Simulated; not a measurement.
# AlGa3N4: S on a N site

Aim: put S on a N site into a supercell of AlGa3N4, relax it, and see where its spin, its levels and any extra charge sit.

Computed with an electronic-structure code (DFT PBE, scalar-relativistic, plane waves, PAW, unless a step's input says otherwise).

## Step 1: The starting structure

It takes space group P-43m (No. 215, cubic). The conventional cell has a = 4.472 Å, b = 4.472 Å, c = 4.472 Å, α = 90.00°, β = 90.00°, γ = 90.00°. Al (site symmetry -43m) has 4 N at 1.89 Å as nearest neighbours. Ga (site symmetry -42m) has 4 N at 1.95 Å as nearest neighbours. Around N (site symmetry 3m) lie 1 Al at 1.89 Å and 3 Ga at 1.95 Å.

Structure file:

```cif
data_structure
_symmetry_space_group_name_H-M 'P 1'
_symmetry_Int_Tables_number 1
_cell_length_a 8.9434
_cell_length_b 8.9434
_cell_length_c 8.9434
_cell_angle_alpha 90.000
_cell_angle_beta 90.000
_cell_angle_gamma 90.000
_cell_volume 715.33
loop_
_atom_site_label
_atom_site_type_symbol
_atom_site_fract_x
_atom_site_fract_y
_atom_site_fract_z
_atom_site_occupancy
Al1 Al 0.00000 0.00000 0.00000 1
Al2 Al 0.00000 0.00000 0.50000 1
Al3 Al 0.00000 0.50000 0.00000 1
Al4 Al 0.00000 0.50000 0.50000 1
Al5 Al 0.50000 0.00000 0.00000 1
Al6 Al 0.50000 0.00000 0.50000 1
Al7 Al 0.50000 0.50000 0.00000 1
Al8 Al 0.50000 0.50000 0.50000 1
Ga1 Ga 0.25000 0.25000 0.00000 1
Ga2 Ga 0.25000 0.25000 0.50000 1
Ga3 Ga 0.25000 0.75000 0.00000 1
Ga4 Ga 0.25000 0.75000 0.50000 1
Ga5 Ga 0.75000 0.25000 0.00000 1
Ga6 Ga 0.75000 0.25000 0.50000 1
Ga7 Ga 0.75000 0.75000 0.00000 1
Ga8 Ga 0.75000 0.75000 0.50000 1
Ga9 Ga 0.25000 0.00000 0.25000 1
Ga10 Ga 0.25000 0.00000 0.75000 1
Ga11 Ga 0.25000 0.50000 0.25000 1
Ga12 Ga 0.25000 0.50000 0.75000 1
Ga13 Ga 0.75000 0.00000 0.25000 1
Ga14 Ga 0.75000 0.00000 0.75000 1
Ga15 Ga 0.75000 0.50000 0.25000 1
Ga16 Ga 0.75000 0.50000 0.75000 1
Ga17 Ga 0.00000 0.25000 0.25000 1
Ga18 Ga 0.00000 0.25000 0.75000 1
Ga19 Ga 0.00000 0.75000 0.25000 1
Ga20 Ga 0.00000 0.75000 0.75000 1
Ga21 Ga 0.50000 0.25000 0.25000 1
Ga22 Ga 0.50000 0.25000 0.75000 1
Ga23 Ga 0.50000 0.75000 0.25000 1
Ga24 Ga 0.50000 0.75000 0.75000 1
N1 N 0.37786 0.37786 0.12214 1
N2 N 0.37786 0.37786 0.62214 1
N3 N 0.37786 0.87786 0.12214 1
N4 N 0.37786 0.87786 0.62214 1
N5 N 0.87786 0.37786 0.12214 1
N6 N 0.87786 0.37786 0.62214 1
N7 N 0.87786 0.87786 0.12214 1
N8 N 0.87786 0.87786 0.62214 1
N9 N 0.37786 0.12214 0.37786 1
N10 N 0.37786 0.12214 0.87786 1
N11 N 0.37786 0.62214 0.37786 1
N12 N 0.37786 0.62214 0.87786 1
N13 N 0.87786 0.12214 0.37786 1
N14 N 0.87786 0.12214 0.87786 1
N15 N 0.87786 0.62214 0.37786 1
N16 N 0.87786 0.62214 0.87786 1
N17 N 0.12214 0.37786 0.37786 1
N18 N 0.12214 0.37786 0.87786 1
N19 N 0.12214 0.87786 0.37786 1
N20 N 0.12214 0.87786 0.87786 1
N21 N 0.62214 0.37786 0.37786 1
N22 N 0.62214 0.37786 0.87786 1
N23 N 0.62214 0.87786 0.37786 1
N24 N 0.62214 0.87786 0.87786 1
N25 N 0.12214 0.12214 0.12214 1
N26 N 0.12214 0.12214 0.62214 1
N27 N 0.12214 0.62214 0.12214 1
N28 N 0.12214 0.62214 0.62214 1
N29 N 0.62214 0.12214 0.12214 1
N30 N 0.62214 0.12214 0.62214 1
N31 N 0.62214 0.62214 0.12214 1
N32 N 0.62214 0.62214 0.62214 1
```

The runs take a perfect supercell of 64 atoms; the defect goes to fractional position (0.378, 0.378, 0.122).

## Step 2: The perfect supercell

File input.yaml:

```yaml
crystal:
  lattice:
    - [8.943371, 0.0, 0.0]
    - [0.0, 8.943371, 0.0]
    - [0.0, 0.0, 8.943371]
  atoms:
    - { symbol: Al, position: [0.0, 0.0, 0.0] }
    - { symbol: Al, position: [0.0, 0.0, 0.5] }
    - { symbol: Al, position: [0.0, 0.5, 0.0] }
    - { symbol: Al, position: [0.0, 0.5, 0.5] }
    - { symbol: Al, position: [0.5, 0.0, 0.0] }
    - { symbol: Al, position: [0.5, 0.0, 0.5] }
    - { symbol: Al, position: [0.5, 0.5, 0.0] }
    - { symbol: Al, position: [0.5, 0.5, 0.5] }
    - { symbol: Ga, position: [0.25, 0.25, 0.0] }
    - { symbol: Ga, position: [0.25, 0.25, 0.5] }
    - { symbol: Ga, position: [0.25, 0.75, 0.0] }
    - { symbol: Ga, position: [0.25, 0.75, 0.5] }
    - { symbol: Ga, position: [0.75, 0.25, 0.0] }
    - { symbol: Ga, position: [0.75, 0.25, 0.5] }
    - { symbol: Ga, position: [0.75, 0.75, 0.0] }
    - { symbol: Ga, position: [0.75, 0.75, 0.5] }
    - { symbol: Ga, position: [0.25, 0.0, 0.25] }
    - { symbol: Ga, position: [0.25, 0.0, 0.75] }
    - { symbol: Ga, position: [0.25, 0.5, 0.25] }
    - { symbol: Ga, position: [0.25, 0.5, 0.75] }
    - { symbol: Ga, position: [0.75, 0.0, 0.25] }
    - { symbol: Ga, position: [0.75, 0.0, 0.75] }
    - { symbol: Ga, position: [0.75, 0.5, 0.25] }
    - { symbol: Ga, position: [0.75, 0.5, 0.75] }
    - { symbol: Ga, position: [0.0, 0.25, 0.25] }
    - { symbol: Ga, position: [0.0, 0.25, 0.75] }
    - { symbol: Ga, position: [0.0, 0.75, 0.25] }
    - { symbol: Ga, position: [0.0, 0.75, 0.75] }
    - { symbol: Ga, position: [0.5, 0.25, 0.25] }
    - { symbol: Ga, position: [0.5, 0.25, 0.75] }
    - { symbol: Ga, position: [0.5, 0.75, 0.25] }
    - { symbol: Ga, position: [0.5, 0.75, 0.75] }
    - { symbol: "N", position: [0.377857, 0.377857, 0.122143] }
    - { symbol: "N", position: [0.377857, 0.377857, 0.622143] }
    - { symbol: "N", position: [0.377857, 0.877857, 0.122143] }
    - { symbol: "N", position: [0.377857, 0.877857, 0.622143] }
    - { symbol: "N", position: [0.877857, 0.377857, 0.122143] }
    - { symbol: "N", position: [0.877857, 0.377857, 0.622143] }
    - { symbol: "N", position: [0.877857, 0.877857, 0.122143] }
    - { symbol: "N", position: [0.877857, 0.877857, 0.622143] }
    - { symbol: "N", position: [0.377857, 0.122143, 0.377857] }
    - { symbol: "N", position: [0.377857, 0.122143, 0.877857] }
    - { symbol: "N", position: [0.377857, 0.622143, 0.377857] }
    - { symbol: "N", position: [0.377857, 0.622143, 0.877857] }
    - { symbol: "N", position: [0.877857, 0.122143, 0.377857] }
    - { symbol: "N", position: [0.877857, 0.122143, 0.877857] }
    - { symbol: "N", position: [0.877857, 0.622143, 0.377857] }
    - { symbol: "N", position: [0.877857, 0.622143, 0.877857] }
    - { symbol: "N", position: [0.122143, 0.377857, 0.377857] }
    - { symbol: "N", position: [0.122143, 0.377857, 0.877857] }
    - { symbol: "N", position: [0.122143, 0.877857, 0.377857] }
    - { symbol: "N", position: [0.122143, 0.877857, 0.877857] }
    - { symbol: "N", position: [0.622143, 0.377857, 0.377857] }
    - { symbol: "N", position: [0.622143, 0.377857, 0.877857] }
    - { symbol: "N", position: [0.622143, 0.877857, 0.377857] }
    - { symbol: "N", position: [0.622143, 0.877857, 0.877857] }
    - { symbol: "N", position: [0.122143, 0.122143, 0.122143] }
    - { symbol: "N", position: [0.122143, 0.122143, 0.622143] }
    - { symbol: "N", position: [0.122143, 0.622143, 0.122143] }
    - { symbol: "N", position: [0.122143, 0.622143, 0.622143] }
    - { symbol: "N", position: [0.622143, 0.122143, 0.122143] }
    - { symbol: "N", position: [0.622143, 0.122143, 0.622143] }
    - { symbol: "N", position: [0.622143, 0.622143, 0.122143] }
    - { symbol: "N", position: [0.622143, 0.622143, 0.622143] }
basis:
  ecutwfc: 420
  fft_grid_basis: typed
kpoints:
  mp_grid: { grid: [2, 2, 2] }
hamiltonian:
  xc: pbe
  pseudopotentials: { kind: paw }
scf:
  occupations: { method: gaussian, width: 0.05 }
output:
  forces: true
  stress: false
  eigenvalues: true
  bader: false
  write_density: true
  volumetric_format: npy
```

The run is started by

```bash
$ dft run input.yaml --threads 8 --pin off --max-ram 16384MiB --backend cpu --events-out ev --progress --plain --runs-dir out
```

Output, cut to the lines that bear on the results:

```text
Warning: RAYON_NUM_THREADS=8 ignored (pool sized by the plan → 8); use --threads N
[...]
Pseudopotentials: kind: paw
Pseudopotential: Al, paw, valence charge 3, recommended cutoff 420 eV (normal), Al.paw
Pseudopotential: Ga, paw, valence charge 13, recommended cutoff 420 eV (normal), Ga.paw
Pseudopotential: N, paw, valence charge 5, recommended cutoff 420 eV (normal), N.paw
Functional definition: PBE
[...]
Crystal: 64 atoms, lattice volume = 715.326 Å³
Basis set: ecut = 420 eV, 13949 PW (Γ), exchange–correlation on 120×120×120 points (8 copies of the dense FFT grid, shifted against one another)
Bands: 312, of which v1, the nominal top of the filled ones, is band 248 counted from 1 (247 counted from 0)
[...]
SCF iter   7: F=-107423.048951 eV  HF=-107423.048951 eV  |F-HF|=3.35e-9  |Δ(HF+E_count)|=   1.63e-7  Δρ=9.25e-7  dr2=8.02e-9  ethr=2.02e-11  ⟨swp⟩=9.8  Hψ=4411  notcnv=0
[...]
SCF converged after 7 iterations
Free energy (F): -107423.048951 eV
[...]
E sigma→0 (E₀):  -107423.048951 eV
Fermi energy:    10.156448 eV
[...]
--- Forces (eV/Å), atoms counted from 1 ---
  atom   1  Al     0.00000000     0.00000000     0.00000000
  atom   2  Al     0.00000000     0.00000000     0.00000000
  atom   3  Al     0.00000000     0.00000000    -0.00000000
  atom   4  Al     0.00000000     0.00000000     0.00000000
  atom   5  Al     0.00000000     0.00000000    -0.00000000
  atom   6  Al     0.00000000     0.00000000     0.00000000
  atom   7  Al    -0.00000000     0.00000000    -0.00000000
  atom   8  Al    -0.00000000     0.00000000     0.00000000
[...]
--- Band table (eV) ---
[...]
```

Run time: 16 s. Hardware: 8 threads of Arm Neoverse N1, shared host; peak memory 4.2 GiB.

## Step 3: Relaxing the defect cell


input.yaml: that of step 2 with these lines changed.

```diff
@@ -12,5 +12,5 @@
     - { symbol: Al, position: [0.5, 0.0, 0.5] }
-    - { symbol: Al, position: [0.5, 0.5, 0.0] }
+    - { symbol: Al, position: [0.4985273171, 0.4975204916, -0.0024804998], spin: 0.5 }
     - { symbol: Al, position: [0.5, 0.5, 0.5] }
-    - { symbol: Ga, position: [0.25, 0.25, 0.0] }
+    - { symbol: Ga, position: [0.2502983223, 0.244743209, -0.0078056535], spin: 0.5 }
     - { symbol: Ga, position: [0.25, 0.25, 0.5] }
@@ -24,3 +24,3 @@
     - { symbol: Ga, position: [0.25, 0.0, 0.75] }
-    - { symbol: Ga, position: [0.25, 0.5, 0.25] }
+    - { symbol: Ga, position: [0.2482078356, 0.5006866571, 0.2503955825], spin: 0.5 }
     - { symbol: Ga, position: [0.25, 0.5, 0.75] }
@@ -34,3 +34,3 @@
     - { symbol: Ga, position: [0.0, 0.75, 0.75] }
-    - { symbol: Ga, position: [0.5, 0.25, 0.25] }
+    - { symbol: Ga, position: [0.4972043219, 0.2436393536, 0.2478165852], spin: 0.5 }
     - { symbol: Ga, position: [0.5, 0.25, 0.75] }
@@ -38,3 +38,3 @@
     - { symbol: Ga, position: [0.5, 0.75, 0.75] }
-    - { symbol: "N", position: [0.377857, 0.377857, 0.122143] }
+    - { symbol: S, position: [0.3790953114, 0.3766815483, 0.1269431523], spin: 0.5 }
     - { symbol: "N", position: [0.377857, 0.377857, 0.622143] }
@@ -47,5 +47,5 @@
     - { symbol: "N", position: [0.377857, 0.122143, 0.377857] }
-    - { symbol: "N", position: [0.377857, 0.122143, 0.877857] }
-    - { symbol: "N", position: [0.377857, 0.622143, 0.377857] }
-    - { symbol: "N", position: [0.377857, 0.622143, 0.877857] }
+    - { symbol: "N", position: [0.372179058, 0.1197041153, 0.8773423851] }
+    - { symbol: "N", position: [0.3778960666, 0.6234097767, 0.3745468904] }
+    - { symbol: "N", position: [0.3821996145, 0.6263188695, 0.8756517849] }
     - { symbol: "N", position: [0.877857, 0.122143, 0.377857] }
@@ -55,7 +55,7 @@
     - { symbol: "N", position: [0.122143, 0.377857, 0.377857] }
-    - { symbol: "N", position: [0.122143, 0.377857, 0.877857] }
+    - { symbol: "N", position: [0.1269670046, 0.3724420238, 0.8822730128] }
     - { symbol: "N", position: [0.122143, 0.877857, 0.377857] }
     - { symbol: "N", position: [0.122143, 0.877857, 0.877857] }
-    - { symbol: "N", position: [0.622143, 0.377857, 0.377857] }
-    - { symbol: "N", position: [0.622143, 0.377857, 0.877857] }
+    - { symbol: "N", position: [0.6154888205, 0.3756352411, 0.3785742556] }
+    - { symbol: "N", position: [0.6223868005, 0.3769116855, 0.8793324036] }
     - { symbol: "N", position: [0.622143, 0.877857, 0.377857] }
@@ -64,8 +64,10 @@
     - { symbol: "N", position: [0.122143, 0.122143, 0.622143] }
-    - { symbol: "N", position: [0.122143, 0.622143, 0.122143] }
+    - { symbol: "N", position: [0.1217551736, 0.6200382667, 0.1240236342] }
     - { symbol: "N", position: [0.122143, 0.622143, 0.622143] }
-    - { symbol: "N", position: [0.622143, 0.122143, 0.122143] }
+    - { symbol: "N", position: [0.6292475812, 0.1210899286, 0.1255112207] }
     - { symbol: "N", position: [0.622143, 0.122143, 0.622143] }
-    - { symbol: "N", position: [0.622143, 0.622143, 0.122143] }
+    - { symbol: "N", position: [0.6231536286, 0.6185630687, 0.1244942736] }
     - { symbol: "N", position: [0.622143, 0.622143, 0.622143] }
+magnetization:
+  spin_polarized: true
 basis:
@@ -83,5 +85,10 @@
   stress: false
-  eigenvalues: true
+  eigenvalues: false
   bader: false
-  write_density: true
+  write_density: false
   volumetric_format: npy
+  populations: true
+relax:
+  adjacent_minimum: "off"
+  max_steps: 30
+  f_tol: 0.05
```

The run is started by

```bash
$ dft run input.yaml --threads 8 --pin off --max-ram 16384MiB --backend cpu --events-out ev --progress --plain --runs-dir out
```

Output:

```text
settings of this run that can trade accuracy for cost: output.eigenvalues: false. Do not mix this run's numbers with those of runs without the same settings; the input reference describes each key
Warning: RAYON_NUM_THREADS=8 ignored (pool sized by the plan → 8); use --threads N
Engine: dft, aarch64-unknown-linux-gnu
[... 3 set-up lines as earlier in the session ...]
Pseudopotential: S, paw, valence charge 6, recommended cutoff 420 eV (normal), S.paw
[... 2 set-up lines as earlier in the session ...]
  parameter kappa = 0.804
  parameter beta = 0.06672455060314922
  exchange = pbe_x(kappa = kappa, mu = beta*pi^2/3)
  correlation = pbe_c(beta = beta)
Crystal: 64 atoms, lattice volume = 715.326 Å³
Basis set: ecut = 420 eV, 13949 PW (Γ), exchange–correlation on 120×120×120 points (8 copies of the dense FFT grid, shifted against one another)
Bands: 314, of which v1, the nominal top of the filled ones, is band 249 counted from 1 (248 counted from 0)
Symmetry: 1 space group operations
Space group: P1 (ITA 1), of the structure as read, at distance tolerance 8.9e-5 Å
Magnetic group: BNS 1.1 (UNI 1), of the structure as read, at distance tolerance 8.9e-5 Å
k-points: 8
Non-local potential: Al, projectors of the file, l = 0: 2, l = 1: 2, l = 2: 1
Non-local potential: Ga, projectors of the file, l = 0: 2, l = 1: 2, l = 2: 3, l = 3: 1
Non-local potential: S, projectors of the file, l = 0: 2, l = 1: 2, l = 2: 2
Non-local potential: N, projectors of the file, l = 0: 2, l = 1: 2, l = 2: 1
PAW form: soft (Blöchl's): semilocal exchange-correlation on the pseudo side does not see the compensation charge
PAW one-centre angular grid: Al, 110 points (default); XC on 64 Gauss nodes
PAW one-centre angular grid: Ga, 590 points (default); XC on 64 Gauss nodes
PAW one-centre angular grid: S, 110 points (default); XC on 64 Gauss nodes
PAW one-centre angular grid: N, 110 points (default); XC on 64 Gauss nodes
Initial density: superposition of atomic densities (chi_scale 0.1, normalization cell, long waves kept (reshape's long-wave potential 0.21 eV rms))
Starting moments: Σ|m| = 2.5 μB on 5 of 64 sites
Initial wavefunctions: pseudopotential atomic-orbital guess
Functional: x = pbe(κ = 0.804, μ = 0.2195149727645171), c = pbe(β = 0.06672455060314922)
SCF iter   1: F=—  HF=-107958.991659 eV  |F-HF|=—  |Δ(HF+E_count)|=         —  Δρ=5.99e-2 (↑5.61e-2 ↓5.99e-2)  dr2=8.99e1  dr2_m=1.62e0  M=0.323 μB ∫|m|=0.397 μB  β_m=0.30  ethr=3.10e-3  ⟨swp⟩=6.0  Hψ=19044  notcnv=0  defer=138
preconditioner: auto → Kerker (q_TF=auto, 2.568 Å⁻¹)  [metal: Δε(μ)=0.010 eV  Ē_g=16.696 eV  σ=0.050 eV  W_gap=0.11  n_scr=202 (ndim 8)  ℏωp=31.0 eV  f_vac=0.000  D(μ)=12.70/eV (n_scr^D=80)]
spin=Collinear: Kerker preconditioning applied to the charge; magnetization (m = ρ↑ − ρ↓) channel mixes plain (no charge-response kernel on spin).
SCF iter   2: F=—  HF=-107942.694513 eV  |F-HF|=—  |Δ(HF+E_count)|=    1.63e1  Δρ=3.73e-2 (↑3.43e-2 ↓3.73e-2)  dr2=3.26e1  dr2_m=8.06e-1  M=0.203 μB ∫|m|=0.288 μB  β_m=0.30  ethr=3.10e-3  ⟨swp⟩=2.0  Hψ=7285  notcnv=0  defer=921
SCF iter   3: F=—  HF=-107934.499174 eV  |F-HF|=—  |Δ(HF+E_count)|=    8.20e0  Δρ=1.75e-2 (↑1.63e-2 ↓1.75e-2)  dr2=3.86e0  dr2_m=3.98e-1  M=0.225 μB ∫|m|=0.310 μB  β_m=0.30  ethr=3.10e-3  ⟨swp⟩=3.1  Hψ=8207  notcnv=0  defer=921
SCF iter   4: F=—  HF=-107933.955107 eV  |F-HF|=—  |Δ(HF+E_count)|=   5.44e-1  Δρ=7.01e-3 (↑7.01e-3 ↓6.60e-3)  dr2=3.57e-1  dr2_m=1.98e-1  M=0.205 μB ∫|m|=0.263 μB  β_m=0.30  ethr=7.77e-4  ⟨swp⟩=2.2  Hψ=7142  notcnv=0  defer=932
SCF iter   5: F=—  HF=-107934.021826 eV  |F-HF|=—  |Δ(HF+E_count)|=   6.67e-2  Δρ=5.13e-3 (↑5.13e-3 ↓4.58e-3)  dr2=1.52e-1  dr2_m=9.93e-2  M=0.188 μB ∫|m|=0.236 μB  β_m=0.30  ethr=7.18e-5  ⟨swp⟩=2.1  Hψ=5560  notcnv=0  defer=932
[... 153 lines left out ...]
    - { symbol: N, position: [0.37678166835, 0.11711423685003938, 0.3824724473720036] }
    - { symbol: N, position: [0.3783576960656326, 0.11806767302371043, 0.873985188185016] }
    - { symbol: N, position: [0.37836541451189815, 0.6256224309934582, 0.3815618052359679] }
    - { symbol: N, position: [0.37758356131622667, 0.6259577615072932, 0.873617610964535] }
    - { symbol: N, position: [0.8781100012316937, 0.12148998419625649, 0.3781001375154379] }
    - { symbol: N, position: [0.877699233672314, 0.12152213594884605, 0.8775724640475409] }
    - { symbol: N, position: [0.8776611057515886, 0.622005214503518, 0.37805568725472277] }
    - { symbol: N, position: [0.8782912393558966, 0.6222724932090854, 0.8773545774947614] }
    - { symbol: N, position: [0.11754960193171951, 0.37635841219779376, 0.38248014538159825] }
    - { symbol: N, position: [0.11847488095496095, 0.37794301399359165, 0.8739672677211087] }
    - { symbol: N, position: [0.12193277847596422, 0.877674361667966, 0.37809621137102684] }
    - { symbol: N, position: [0.12196648908441197, 0.8772790243893148, 0.8775968593455031] }
    - { symbol: N, position: [0.6260499909165089, 0.37793712614444863, 0.38154205257129514] }
    - { symbol: N, position: [0.6264009089655754, 0.3771483495439238, 0.8736122800095345] }
    - { symbol: N, position: [0.6224344279792684, 0.8772168961038723, 0.3780595577729108] }
    - { symbol: N, position: [0.6226875434723702, 0.877870008666957, 0.8773511347437464] }
    - { symbol: N, position: [0.11754197114877579, 0.11712646725466384, 0.12327706830467029] }
    - { symbol: N, position: [0.12194857010048844, 0.1215094970662385, 0.6218899651958721] }
    - { symbol: N, position: [0.11846880839444535, 0.6256256325033394, 0.1216592475810439] }
    - { symbol: N, position: [0.12193612801840051, 0.6220165838645804, 0.6223362120816133] }
    - { symbol: N, position: [0.6260477203227529, 0.11806595646003966, 0.12165094930050388] }
    - { symbol: N, position: [0.6224443550931834, 0.12150434233965267, 0.6223334172488592] }
    - { symbol: N, position: [0.6263780280158, 0.6259516942441553, 0.12242115853830048] }
    - { symbol: N, position: [0.6226780565845057, 0.6222623286867477, 0.6217473180376638] }
--- Löwdin populations: 64 sites ---
  site symbol       q [e]    m [muB]
     0     Al      1.8926    -0.0000
     1     Al      1.8951    -0.0000
     2     Al      1.8916    -0.0000
     3     Al      1.8925    -0.0000
     4     Al      1.8916    -0.0000
     5     Al      1.8925     0.0000
     6     Al      1.9852     0.0000
     7     Al      1.8916    -0.0000
     8     Ga     12.3596    -0.0000
     9     Ga     12.2531    -0.0000
    10     Ga     12.2557    -0.0000
    11     Ga     12.2603    -0.0000
    12     Ga     12.2557     0.0000
    13     Ga     12.2603    -0.0000
    14     Ga     12.2678    -0.0000
    15     Ga     12.2636    -0.0000
    16     Ga     12.2531    -0.0000
    17     Ga     12.2603    -0.0000
    18     Ga     12.3596    -0.0000
    19     Ga     12.2557    -0.0000
    20     Ga     12.2603    -0.0000
    21     Ga     12.2636    -0.0000
    22     Ga     12.2557    -0.0000
    23     Ga     12.2678    -0.0000
    24     Ga     12.2531    -0.0000
    25     Ga     12.2603    -0.0000
    26     Ga     12.2603    -0.0000
    27     Ga     12.2636    -0.0000
    28     Ga     12.3597    -0.0000
    29     Ga     12.2557    -0.0000
    30     Ga     12.2557    -0.0000
    31     Ga     12.2678    -0.0000
    32      S      6.0308    -0.0000
    33      N      5.8002    -0.0000
    34      N      5.8002    -0.0000
    35      N      5.8048    -0.0000
    36      N      5.8002    -0.0000
    37      N      5.8048    -0.0000
    38      N      5.8048    -0.0000
    39      N      5.7987    -0.0000
    40      N      5.7969    -0.0000
    41      N      5.7966     0.0000
    42      N      5.7966     0.0000
    43      N      5.8076     0.0000
    44      N      5.7979    -0.0000
    45      N      5.7982    -0.0000
    46      N      5.7981    -0.0000
    47      N      5.7987    -0.0000
    48      N      5.7969     0.0000
    49      N      5.7966     0.0000
    50      N      5.7979    -0.0000
    51      N      5.7981     0.0000
    52      N      5.7966     0.0000
    53      N      5.8076    -0.0000
    54      N      5.7981    -0.0000
    55      N      5.7987    -0.0000
    56      N      5.7968     0.0000
    57      N      5.7979    -0.0000
    58      N      5.7966     0.0000
    59      N      5.7981    -0.0000
    60      N      5.7966    -0.0000
    61      N      5.7981    -0.0000
    62      N      5.8076    -0.0000
    63      N      5.7987    -0.0000
  spilling = 0.002863 (of n_electrons = 497.000000)
settings of this run that can trade accuracy for cost: output.eigenvalues: false. Do not mix this run's numbers with those of runs without the same settings; the input reference describes each key
```

Wall time 5.3 min (8 threads of Arm Neoverse N1, shared host); peak memory 8.6 GiB.

| step | energy from step 1 (eV) | largest force component (eV/Å) |
| --- | --- | --- |
| 1 | 0.000 | 5.683 |
| 2 | -3.590 | 1.674 |
| 3 | -4.089 | 0.192 |
| 4 | -4.106 | 0.029 |

(Continued in part 2 of 3.)
